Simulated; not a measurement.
# H₄N₂S₂W: a spread of methods and bases

How do the results and run time of H₄N₂S₂W respond when the settings are drawn wide?

The runs use an electronic-structure code, Gaussian basis; the settings change from run to run.

1 further run of the same task is left out (for a known fault of the program). Runs told in other sessions of the task aren't counted.

### Step 1. The geometry

The structure was relaxed beforehand with PBE0-D4 in a triple-zeta def2 set. W takes a core potential in def2 sets; no spin-orbit term is included.

SMILES `[NH2][W]([NH2])(=[S])=[S]`, 9 atoms, charge 0, spin multiplicity 1.

Atoms are counted from 1 here; the program's logs count them from 0.

Bond lengths: N1–W2 1.932 Å, N1–H6 1.008 Å, N1–H7 1.008 Å, W2–N3 1.932 Å, W2–S4 2.129 Å, W2–S5 2.129 Å, N3–H8 1.008 Å, N3–H9 1.008 Å. Angles: W2–N1–H6 123.9°, W2–N1–H7 123.9°, H6–N1–H7 112.1°, N1–W2–N3 111.1°, N1–W2–S4 107.9°, N1–W2–S5 107.9°, N3–W2–S4 107.9°, N3–W2–S5 107.9°, S4–W2–S5 114.4°, W2–N3–H8 123.9°, W2–N3–H9 123.9°, H8–N3–H9 112.1°.

Coordinates:

```xyz
9
H4N2S2W
N    -1.0875    1.2543   -0.1336
W     0.2213   -0.1024   -0.5553
N     0.7324   -1.0900    1.0243
S    -0.6730   -1.4708   -1.9200
S     1.9581    0.8759   -1.3042
H    -2.0840    1.1061   -0.1731
H    -0.8539    2.2033    0.1145
H     0.2782   -1.9368    1.3297
H     1.5082   -0.8396    1.6177
```

### Step 2. r2SCAN50/def2-TZVP

This run has D3(BJ) with three-body dispersion.

Contents of in.yaml:

```yaml
crystal:
  periodic: [false, false, false]
  atoms:
    - {symbol: N, position_ang: [-1.087458, 1.254349, -0.133632]}
    - {symbol: W, position_ang: [0.221327, -0.102449, -0.555277]}
    - {symbol: N, position_ang: [0.732435, -1.090012, 1.024308]}
    - {symbol: S, position_ang: [-0.672980, -1.470816, -1.919964]}
    - {symbol: S, position_ang: [1.958118, 0.875943, -1.304204]}
    - {symbol: H, position_ang: [-2.083987, 1.106130, -0.173104]}
    - {symbol: H, position_ang: [-0.853880, 2.203271, 0.114529]}
    - {symbol: H, position_ang: [0.278246, -1.936814, 1.329653]}
    - {symbol: H, position_ang: [1.508178, -0.839583, 1.617691]}
basis:
  gaussian: {orbitals: def2-TZVP}
hamiltonian: {xc: {name: r2SCAN50}, dispersion: d3bjatm}
output: {forces: true}
```

Run with:

```console
> dft run in.yaml --threads 4 --pin off --events-out ev --progress --plain --max-ram 10444MiB
```

Output, cut to the lines that bear on the results:

```text
Functional definition: r2SCAN50
  name "r2SCAN50"
  cite "Bursch, Neugebauer, Ehlert & Grimme, J. Chem. Phys. 156, 134105 (2022) doi:10.1063/5.0086040"
  cite "Furness, Kaplan, Ning, Perdew & Sun, J. Phys. Chem. Lett. 11, 8208 (2020) doi:10.1021/acs.jpclett.0c02405"
  cite "Furness, Kaplan, Ning, Perdew & Sun, J. Phys. Chem. Lett. 11, 9248 (2020) doi:10.1021/acs.jpclett.0c03077"
  parent r2scan
[...]
1565 factors; their error is unknown
[...]
mean field -26541.44660609 eV, -975.3801723351 hartree, gradient 8.1e-5 eV, S^2 0.000000; 0 other end points of the search recorded, 0 dependent functions left out
[...]
reference -26541.44661270 eV, -975.3801725782 hartree; 32, 32 occupied and 168, 168 virtual orbitals, 1565 factors
Total energy: -26541.56728830 eV, -975.3846073246 hartree
Atom 0 at    -1.087458     1.254349    -0.133632 Å, force    -0.025175     0.021206     0.026811 eV/Å
Atom 1 at     0.221327    -0.102449    -0.555277 Å, force     0.091134    -0.042196    -0.228619 eV/Å
Atom 2 at     0.732435    -1.090012     1.024308 Å, force    -0.002087    -0.008621     0.041529 eV/Å
Atom 3 at    -0.672980    -1.470816    -1.919964 Å, force     0.274049     0.426283     0.432214 eV/Å
Atom 4 at     1.958118     0.875943    -1.304204 Å, force    -0.542462    -0.302037     0.241134 eV/Å
Atom 5 at    -2.083987     1.106130    -0.173104 Å, force     0.428391     0.055644     0.007389 eV/Å
Atom 6 at    -0.853880     2.203271     0.114529 Å, force    -0.090248    -0.406869    -0.113837 eV/Å
Atom 7 at     0.278246    -1.936814     1.329653 Å, force     0.192453     0.359599    -0.142596 eV/Å
Atom 8 at     1.508178    -0.839583     1.617691 Å, force    -0.326054    -0.103009    -0.264026 eV/Å
Dipole moment:    -0.316647     0.146573     0.794409 e Å
```

It took 12 s on 4 threads of Arm Neoverse N1, shared host; peak memory 0.65 GiB.

Largest force 0.666 eV/Å, dipole 4.17 D.

### Step 3. wB97X-V/def2-TZVPD

Set apart from the defaults: a point charge of 0.50 e beside it.

in.yaml, as its differences from that of step 2:

```diff
@@ -13,4 +13,4 @@
 basis:
-  gaussian: {orbitals: def2-TZVP}
-hamiltonian: {xc: {name: r2SCAN50}, dispersion: d3bjatm}
+  gaussian: {orbitals: def2-TZVPD, point_charges: [{charge: 0.50, position_ang: [5.109, 0.080, 0.629]}]}
+hamiltonian: {xc: {name: wB97X-V}}
 output: {forces: true}
```

Same command.

Output, cut to the lines that bear on the results:

```text
Functional definition: wB97X-V
  name "wB97X-V"
  cite "Mardirossian & Head-Gordon, Phys. Chem. Chem. Phys. 16, 9904 (2014) doi:10.1039/C3CP54374A"
  cite "Becke, J. Chem. Phys. 107, 8554 (1997) doi:10.1063/1.475007"
  cite "Vydrov & Van Voorhis, J. Chem. Phys. 133, 244103 (2010) doi:10.1063/1.3521275"
[...]
      + integral(e_c_pw_opposite_spin*poly(b97_u_opposite, cos0, cos1)) + vv10(b, c)
1540 factors; their error is unknown
413 factors; integrals over basis functions are off by at most 3.1e-5 eV
[...]
mean field -26543.07724874 eV, -975.4400973474 hartree, gradient 7.3e-5 eV, S^2 0.000000; 0 other end points of the search recorded, 0 dependent functions left out
[...]
reference -26543.07724514 eV, -975.4400972151 hartree; 32, 32 occupied and 213, 213 virtual orbitals, 1540 factors
Total energy: -26543.07724514 eV, -975.4400972151 hartree
Atom 0 at    -1.087458     1.254349    -0.133632 Å, force     0.168458    -0.198220    -0.015138 eV/Å
Atom 1 at     0.221327    -0.102449    -0.555277 Å, force    -0.337806    -0.207042    -0.481241 eV/Å
Atom 2 at     0.732435    -1.090012     1.024308 Å, force     0.045571    -0.022183    -0.007380 eV/Å
Atom 3 at    -0.672980    -1.470816    -1.919964 Å, force     0.246651     0.374713     0.407643 eV/Å
Atom 4 at     1.958118     0.875943    -1.304204 Å, force     0.135730    -0.003885     0.047989 eV/Å
Atom 5 at    -2.083987     1.106130    -0.173104 Å, force    -0.112715    -0.000131    -0.025218 eV/Å
Atom 6 at    -0.853880     2.203271     0.114529 Å, force     0.014548     0.099024     0.030845 eV/Å
Atom 7 at     0.278246    -1.936814     1.329653 Å, force    -0.031164    -0.092728     0.043756 eV/Å
Atom 8 at     1.508178    -0.839583     1.617691 Å, force    -0.062461     0.020607     0.099509 eV/Å
Dipole moment:    -0.635228     0.081200     0.696099 e Å
```

It took 26 s on 4 threads of Arm Neoverse N1, shared host; peak memory 1.1 GiB.

Largest force 0.623 eV/Å, dipole 4.54 D.

### Step 4. B2GP-PLYP/ANO-RCC-VTZP

in.yaml, as its differences from that of step 3:

```diff
@@ -13,4 +13,3 @@
 basis:
-  gaussian: {orbitals: def2-TZVPD, point_charges: [{charge: 0.50, position_ang: [5.109, 0.080, 0.629]}]}
-hamiltonian: {xc: {name: wB97X-V}}
-output: {forces: true}
+  gaussian: {orbitals: ANO-RCC-VTZP}
+hamiltonian: {xc: {name: B2GP-PLYP}}
```

Same command.

Output, cut to the lines that bear on the results:

```text
Functional definition: B2GP-PLYP
  name "B2GP-PLYP"
  cite "Karton, Tarnopolsky, Lamère, Schatz & Martin, J. Phys. Chem. A 112, 12868 (2008) doi:10.1021/jp801805p"
  cite "Becke, Phys. Rev. A 38, 3098 (1988) doi:10.1103/PhysRevA.38.3098"
  cite "Lee, Yang & Parr, Phys. Rev. B 37, 785 (1988) doi:10.1103/PhysRevB.37.785"
[...]
2077 factors; integrals over basis functions are off by at most 9.2e-4 eV
[...]
mean field -464047.68278976 eV, -17053.4377997070 hartree, gradient 3.8e-6 eV, S^2 0.000000; 0 other end points of the search recorded, 0 dependent functions left out
35 core orbitals not correlated: weight in the atoms' cores, before any rotation towards them, 1.000 or more for the frozen orbitals, at most 0.000 for the correlated occupied ones
reference -464047.68293438 eV, -17053.4378050218 hartree; 27, 27 occupied and 226, 226 virtual orbitals, 2077 factors
second order -69.18620977 eV of doubles, -0.00000000 eV of singles
Total energy: -464072.58996990 eV, -17054.3531216945 hartree
Relativity: scalar
```

Wall time 69 s (4 threads of Arm Neoverse N1, shared host); peak memory 1.5 GiB.

### Step 5. r2SCAN50/x2c-TZVPPall

Options: a grid of angular degree 47, D3(BJ) with three-body dispersion.

in.yaml, as its differences from that of step 4:

```diff
@@ -13,3 +13,4 @@
 basis:
-  gaussian: {orbitals: ANO-RCC-VTZP}
-hamiltonian: {xc: {name: B2GP-PLYP}}
+  gaussian: {orbitals: x2c-TZVPPall, final_grid: {core_spheres: 20, valence_spheres: 16, degree: 47}}
+hamiltonian: {xc: {name: r2SCAN50}, dispersion: d3bjatm}
+output: {forces: true}
```

Same command.

Output, cut to the lines that bear on the results:

```text
Functional definition: r2SCAN50
  name "r2SCAN50"
  cite "Bursch, Neugebauer, Ehlert & Grimme, J. Chem. Phys. 156, 134105 (2022) doi:10.1063/5.0086040"
  cite "Furness, Kaplan, Ning, Perdew & Sun, J. Phys. Chem. Lett. 11, 8208 (2020) doi:10.1021/acs.jpclett.0c02405"
  cite "Furness, Kaplan, Ning, Perdew & Sun, J. Phys. Chem. Lett. 11, 9248 (2020) doi:10.1021/acs.jpclett.0c03077"
  parent r2scan
[...]
2270 factors; their error is unknown
[...]
mean field -464113.22386616 eV, -17055.8463898394 hartree, gradient 2.5e-5 eV, S^2 0.000000; 0 other end points of the search recorded, 0 dependent functions left out
[...]
reference -464113.22387689 eV, -17055.8463902338 hartree; 62, 62 occupied and 237, 237 virtual orbitals, 2270 factors
Total energy: -464113.34455249 eV, -17055.8508249802 hartree
Relativity: scalar
Atom 0 at    -1.087458     1.254349    -0.133632 Å, force     0.182719    -0.196108    -0.033325 eV/Å
Atom 1 at     0.221327    -0.102449    -0.555277 Å, force     0.098665    -0.045681    -0.247508 eV/Å
Atom 2 at     0.732435    -1.090012     1.024308 Å, force    -0.087624     0.152057    -0.205309 eV/Å
Atom 3 at    -0.672980    -1.470816    -1.919964 Å, force     0.426545     0.666148     0.678142 eV/Å
Atom 4 at     1.958118     0.875943    -1.304204 Å, force    -0.848260    -0.470941     0.379806 eV/Å
Atom 5 at    -2.083987     1.106130    -0.173104 Å, force     0.475908     0.061496     0.007727 eV/Å
Atom 6 at    -0.853880     2.203271     0.114529 Å, force    -0.099822    -0.451940    -0.126850 eV/Å
Atom 7 at     0.278246    -1.936814     1.329653 Å, force     0.213728     0.399249    -0.158944 eV/Å
Atom 8 at     1.508178    -0.839583     1.617691 Å, force    -0.361859    -0.114280    -0.293739 eV/Å
Dipole moment:    -0.309474     0.143252     0.776414 e Å
```

Run time: 44 s. Hardware: 4 threads of Arm Neoverse N1, shared host; peak memory 1.7 GiB.

Largest force 1.042 eV/Å, dipole 4.07 D.

### Step 6. HSE06/def2-TZVPP

Set apart from the defaults: charge +1, multiplicity 2, a point charge of 0.50 e beside it, D3(BJ) with three-body dispersion.

in.yaml, as its differences from that of step 5:

```diff
@@ -13,4 +13,6 @@
 basis:
-  gaussian: {orbitals: x2c-TZVPPall, final_grid: {core_spheres: 20, valence_spheres: 16, degree: 47}}
-hamiltonian: {xc: {name: r2SCAN50}, dispersion: d3bjatm}
+  gaussian: {orbitals: def2-TZVPP, point_charges: [{charge: 0.50, position_ang: [6.336, -0.794, 0.802]}]}
+total_charge: 1
+magnetization: {spin_polarized: true, initial_magnetization: 1}
+hamiltonian: {xc: {name: HSE06}, dispersion: d3bjatm}
 output: {forces: true}
```

Same command.

Output:

```text
Functional definition: HSE06
  name "HSE06"
  cite "Heyd, Scuseria & Ernzerhof, J. Chem. Phys. 118, 8207 (2003) doi:10.1063/1.1564060"
  cite "Krukau, Vydrov, Izmaylov & Scuseria, J. Chem. Phys. 125, 224106 (2006) doi:10.1063/1.2404663"
  cite "Heyd & Scuseria, J. Chem. Phys. 120, 7274 (2004) doi:10.1063/1.1668634"
  cite "Ernzerhof & Perdew, J. Chem. Phys. 109, 3313 (1998) doi:10.1063/1.476928"
  cite "Perdew, Burke & Ernzerhof, Phys. Rev. Lett. 77, 3865 (1996) doi:10.1103/PhysRevLett.77.3865"
  parent pbe
  parameter a = 0.25
  parameter omega = 0.11/bohr
  # The whole range is PBE's own exchange, as in plane waves. The composition of these papers is wPBEh.
  exchange = pbe_x - a*pbe_x_sr(omega) + a*exact_x_sr(omega)
  correlation = pbe_c
1576 factors; their error is unknown
115 factors; integrals over basis functions are off by at most 2.6e-7 eV
mean field evaluation 1: about -26503.7436 eV, gradient 7.6e1 eV
mean field evaluation 2: about -26383.4177 eV, gradient 1.5e2 eV
mean field evaluation 4: about -26526.4528 eV, gradient 1.1e1 eV
mean field evaluation 8: about -26526.9304 eV, gradient 5.4e-1 eV
mean field evaluation 16: about -26526.9676 eV, gradient 6.9e-3 eV
mean field evaluation 32: about -26526.9676 eV, gradient 2.7e-4 eV
mean field evaluation 64: about -26526.1856 eV, gradient 5.7e0 eV
mean field -26526.96761495 eV, -974.8480792248 hartree, gradient 4.9e-7 eV, S^2 0.787474; 5 other end points of the search recorded, 0 dependent functions left out
the calculation of the forces begins
reference -26526.96765549 eV, -974.8480807148 hartree; 32, 31 occupied and 226, 227 virtual orbitals, 1576 factors
Total energy: -26527.21534739 eV, -974.8571832242 hartree
Atom 0 at    -1.087458     1.254349    -0.133632 Å, force     0.851786    -0.845175    -0.376425 eV/Å
Atom 1 at     0.221327    -0.102449    -0.555277 Å, force    -0.886110     0.599546     2.009313 eV/Å
Atom 2 at     0.732435    -1.090012     1.024308 Å, force    -0.122177     0.440220    -0.925404 eV/Å
Atom 3 at    -0.672980    -1.470816    -1.919964 Å, force    -0.023799    -0.357066    -0.687472 eV/Å
Atom 4 at     1.958118     0.875943    -1.304204 Å, force     0.363753     0.070732    -0.521965 eV/Å
Atom 5 at    -2.083987     1.106130    -0.173104 Å, force    -0.227676     0.015768     0.054287 eV/Å
Atom 6 at    -0.853880     2.203271     0.114529 Å, force    -0.018140     0.199645     0.096555 eV/Å
Atom 7 at     0.278246    -1.936814     1.329653 Å, force    -0.098757    -0.133454     0.147790 eV/Å
Atom 8 at     1.508178    -0.839583     1.617691 Å, force     0.004078     0.032552     0.183875 eV/Å
Dipole moment:    -0.334049     0.045498     0.336327 e Å
```

Wall time 98 s (4 threads of Arm Neoverse N1, shared host); peak memory 1.5 GiB.

Largest force 2.276 eV/Å, ⟨S²⟩ 0.787.

### Step 7. revPBE0/def2-mTZVP


Contents of in.yaml:

```yaml
crystal:
  periodic: [false, false, false]
  atoms:
    - {symbol: N, position_ang: [-0.987438, 0.923048, -0.166218]}
    - {symbol: W, position_ang: [0.378698, -0.187634, -0.956882]}
    - {symbol: N, position_ang: [0.762055, -1.063516, 0.777197]}
    - {symbol: S, position_ang: [-0.737051, -1.361238, -1.963466]}
    - {symbol: S, position_ang: [2.051211, 0.998980, -1.594108]}
    - {symbol: H, position_ang: [-2.236014, 1.237600, -0.430499]}
    - {symbol: H, position_ang: [-0.857343, 2.168371, 0.203579]}
    - {symbol: H, position_ang: [0.473176, -1.989553, 1.501265]}
    - {symbol: H, position_ang: [1.847980, -0.726358, 1.780263]}
basis:
  gaussian: {orbitals: def2-mTZVP, point_charges: [{charge: 2.00, position_ang: [5.644, 0.739, 0.522]}]}
hamiltonian: {xc: {name: revPBE0}, dispersion: d3bjatm}
scf: {lower_state_search: light}
```

The command is unchanged.

Output, cut to the lines that bear on the results:

```text
Functional definition: revPBE0
  name "revPBE0"
  cite "Zhang & Yang, Phys. Rev. Lett. 80, 890 (1998) doi:10.1103/PhysRevLett.80.890"
  cite "Adamo & Barone, J. Chem. Phys. 110, 6158 (1999) doi:10.1063/1.478522"
  cite "Perdew, Burke & Ernzerhof, Phys. Rev. Lett. 77, 3865 (1996) doi:10.1103/PhysRevLett.77.3865"
[...]
1303 factors; their error is unknown
[...]
mean field -26536.00412445 eV, -975.1801648240 hartree, gradient 8.0e-5 eV, S^2 0.000000; 0 other end points of the search recorded, 0 dependent functions left out
reference -26536.00416670 eV, -975.1801663767 hartree; 32, 32 occupied and 98, 98 virtual orbitals, 1303 factors
Total energy: -26536.64851799 eV, -975.2038458498 hartree
```

Wall time 2.8 s (4 threads of Arm Neoverse N1, shared host); peak memory 0.28 GiB.

### Step 8. CAM-B3LYP/ANO-RCC-VTZP

Set apart from the defaults: charge +1, multiplicity 2.

Contents of in.yaml:

```yaml
crystal:
  periodic: [false, false, false]
  atoms:
    - {symbol: N, position_ang: [-1.087458, 1.254349, -0.133632]}
    - {symbol: W, position_ang: [0.221327, -0.102449, -0.555277]}
    - {symbol: N, position_ang: [0.732435, -1.090012, 1.024308]}
    - {symbol: S, position_ang: [-0.672980, -1.470816, -1.919964]}
    - {symbol: S, position_ang: [1.958118, 0.875943, -1.304204]}
    - {symbol: H, position_ang: [-2.083987, 1.106130, -0.173104]}
    - {symbol: H, position_ang: [-0.853880, 2.203271, 0.114529]}
    - {symbol: H, position_ang: [0.278246, -1.936814, 1.329653]}
    - {symbol: H, position_ang: [1.508178, -0.839583, 1.617691]}
basis:
  gaussian: {orbitals: ANO-RCC-VTZP}
total_charge: 1
magnetization: {spin_polarized: true, initial_magnetization: 1}
hamiltonian: {xc: {name: CAM-B3LYP}}
```

The command is unchanged.

Output, cut to the lines that bear on the results:

```text
Functional definition: CAM-B3LYP
  name "CAM-B3LYP"
  cite "Yanai, Tew & Handy, Chem. Phys. Lett. 393, 51 (2004) doi:10.1016/j.cplett.2004.06.011"
  cite "Iikura, Tsuneda, Yanai & Hirao, J. Chem. Phys. 115, 3540 (2001) doi:10.1063/1.1383587"
  cite "Becke, Phys. Rev. A 38, 3098 (1988) doi:10.1103/PhysRevA.38.3098"
  cite "Lee, Yang & Parr, Phys. Rev. B 37, 785 (1988) doi:10.1103/PhysRevB.37.785"
  cite "Vosko, Wilk & Nusair, Can. J. Phys. 58, 1200 (1980) doi:10.1139/p80-159"
[...]
  # Exact exchange under (alpha + beta erf(omega r))/r, Becke's under what is left of 1/r.
[...]
2611 factors; their error is unknown
457 factors; integrals over basis functions are off by at most 1.4e-5 eV
[...]
mean field -464140.88320411 eV, -17056.8628517610 hartree, gradient 5.7e-6 eV, S^2 0.808825; 6 other end points of the search recorded, 0 dependent functions left out
reference -464140.88335472 eV, -17056.8628572957 hartree; 62, 61 occupied and 226, 227 virtual orbitals, 2611 factors
Total energy: -464140.88335472 eV, -17056.8628572957 hartree
Relativity: scalar
```

It took 4.5 min on 4 threads of Arm Neoverse N1, shared host; peak memory 4.3 GiB.

⟨S²⟩ 0.809.

### Step 9. The runs in one table

| level | charge | multiplicity | geometry | functions | energy (eV) | time |
| --- | --- | --- | --- | --- | --- | --- |
| r2SCAN50/def2-TZVP | 0 | 1 | relaxed | 200 | -26541.567 | 12 s |
| wB97X-V/def2-TZVPD | 0 | 1 | relaxed, point charge | 245 | -26543.077 | 26 s |
| B2GP-PLYP/ANO-RCC-VTZP | 0 | 1 | relaxed | 288 | -464072.590 | 69 s |
| r2SCAN50/x2c-TZVPPall | 0 | 1 | relaxed | 299 | -464113.345 | 44 s |
| HSE06/def2-TZVPP | 1 | 2 | relaxed, point charge | 258 | -26527.215 | 98 s |
| revPBE0/def2-mTZVP | 0 | 1 | shaken, point charge | 130 | -26536.649 | 2.8 s |
| CAM-B3LYP/ANO-RCC-VTZP | 1 | 2 | relaxed | 288 | -464140.883 | 4.5 min |

### Step 10. Results

| quantity | value |
| --- | --- |
| runs | 7 |
| quickest | revPBE0/def2-mTZVP, 2.8 s |
| slowest | CAM-B3LYP/ANO-RCC-VTZP, 4.5 min |
| spread of total energies, same state and geometry | 437571.8 eV |
| dipole, same state and geometry | 4.07 to 4.17 D |

What this shows: CAM-B3LYP/ANO-RCC-VTZP took 95 times as long as revPBE0/def2-mTZVP. The jobs differ in tasks and options as well as level. Total energies at one charge and spin differ by 437572 eV between levels, so only differences within one level mean anything. Some of these runs are scalar-relativistic and others not, which shifts the totals of all-electron atoms past neon by several eV an atom and more; core potentials, where a basis has them, take the core out of the total altogether. At the PBE0-D4/def2-TZVP geometry and in the same state, the sound runs without point charges leave forces up to 1.04 eV/Å (r2SCAN50/x2c-TZVPPall).
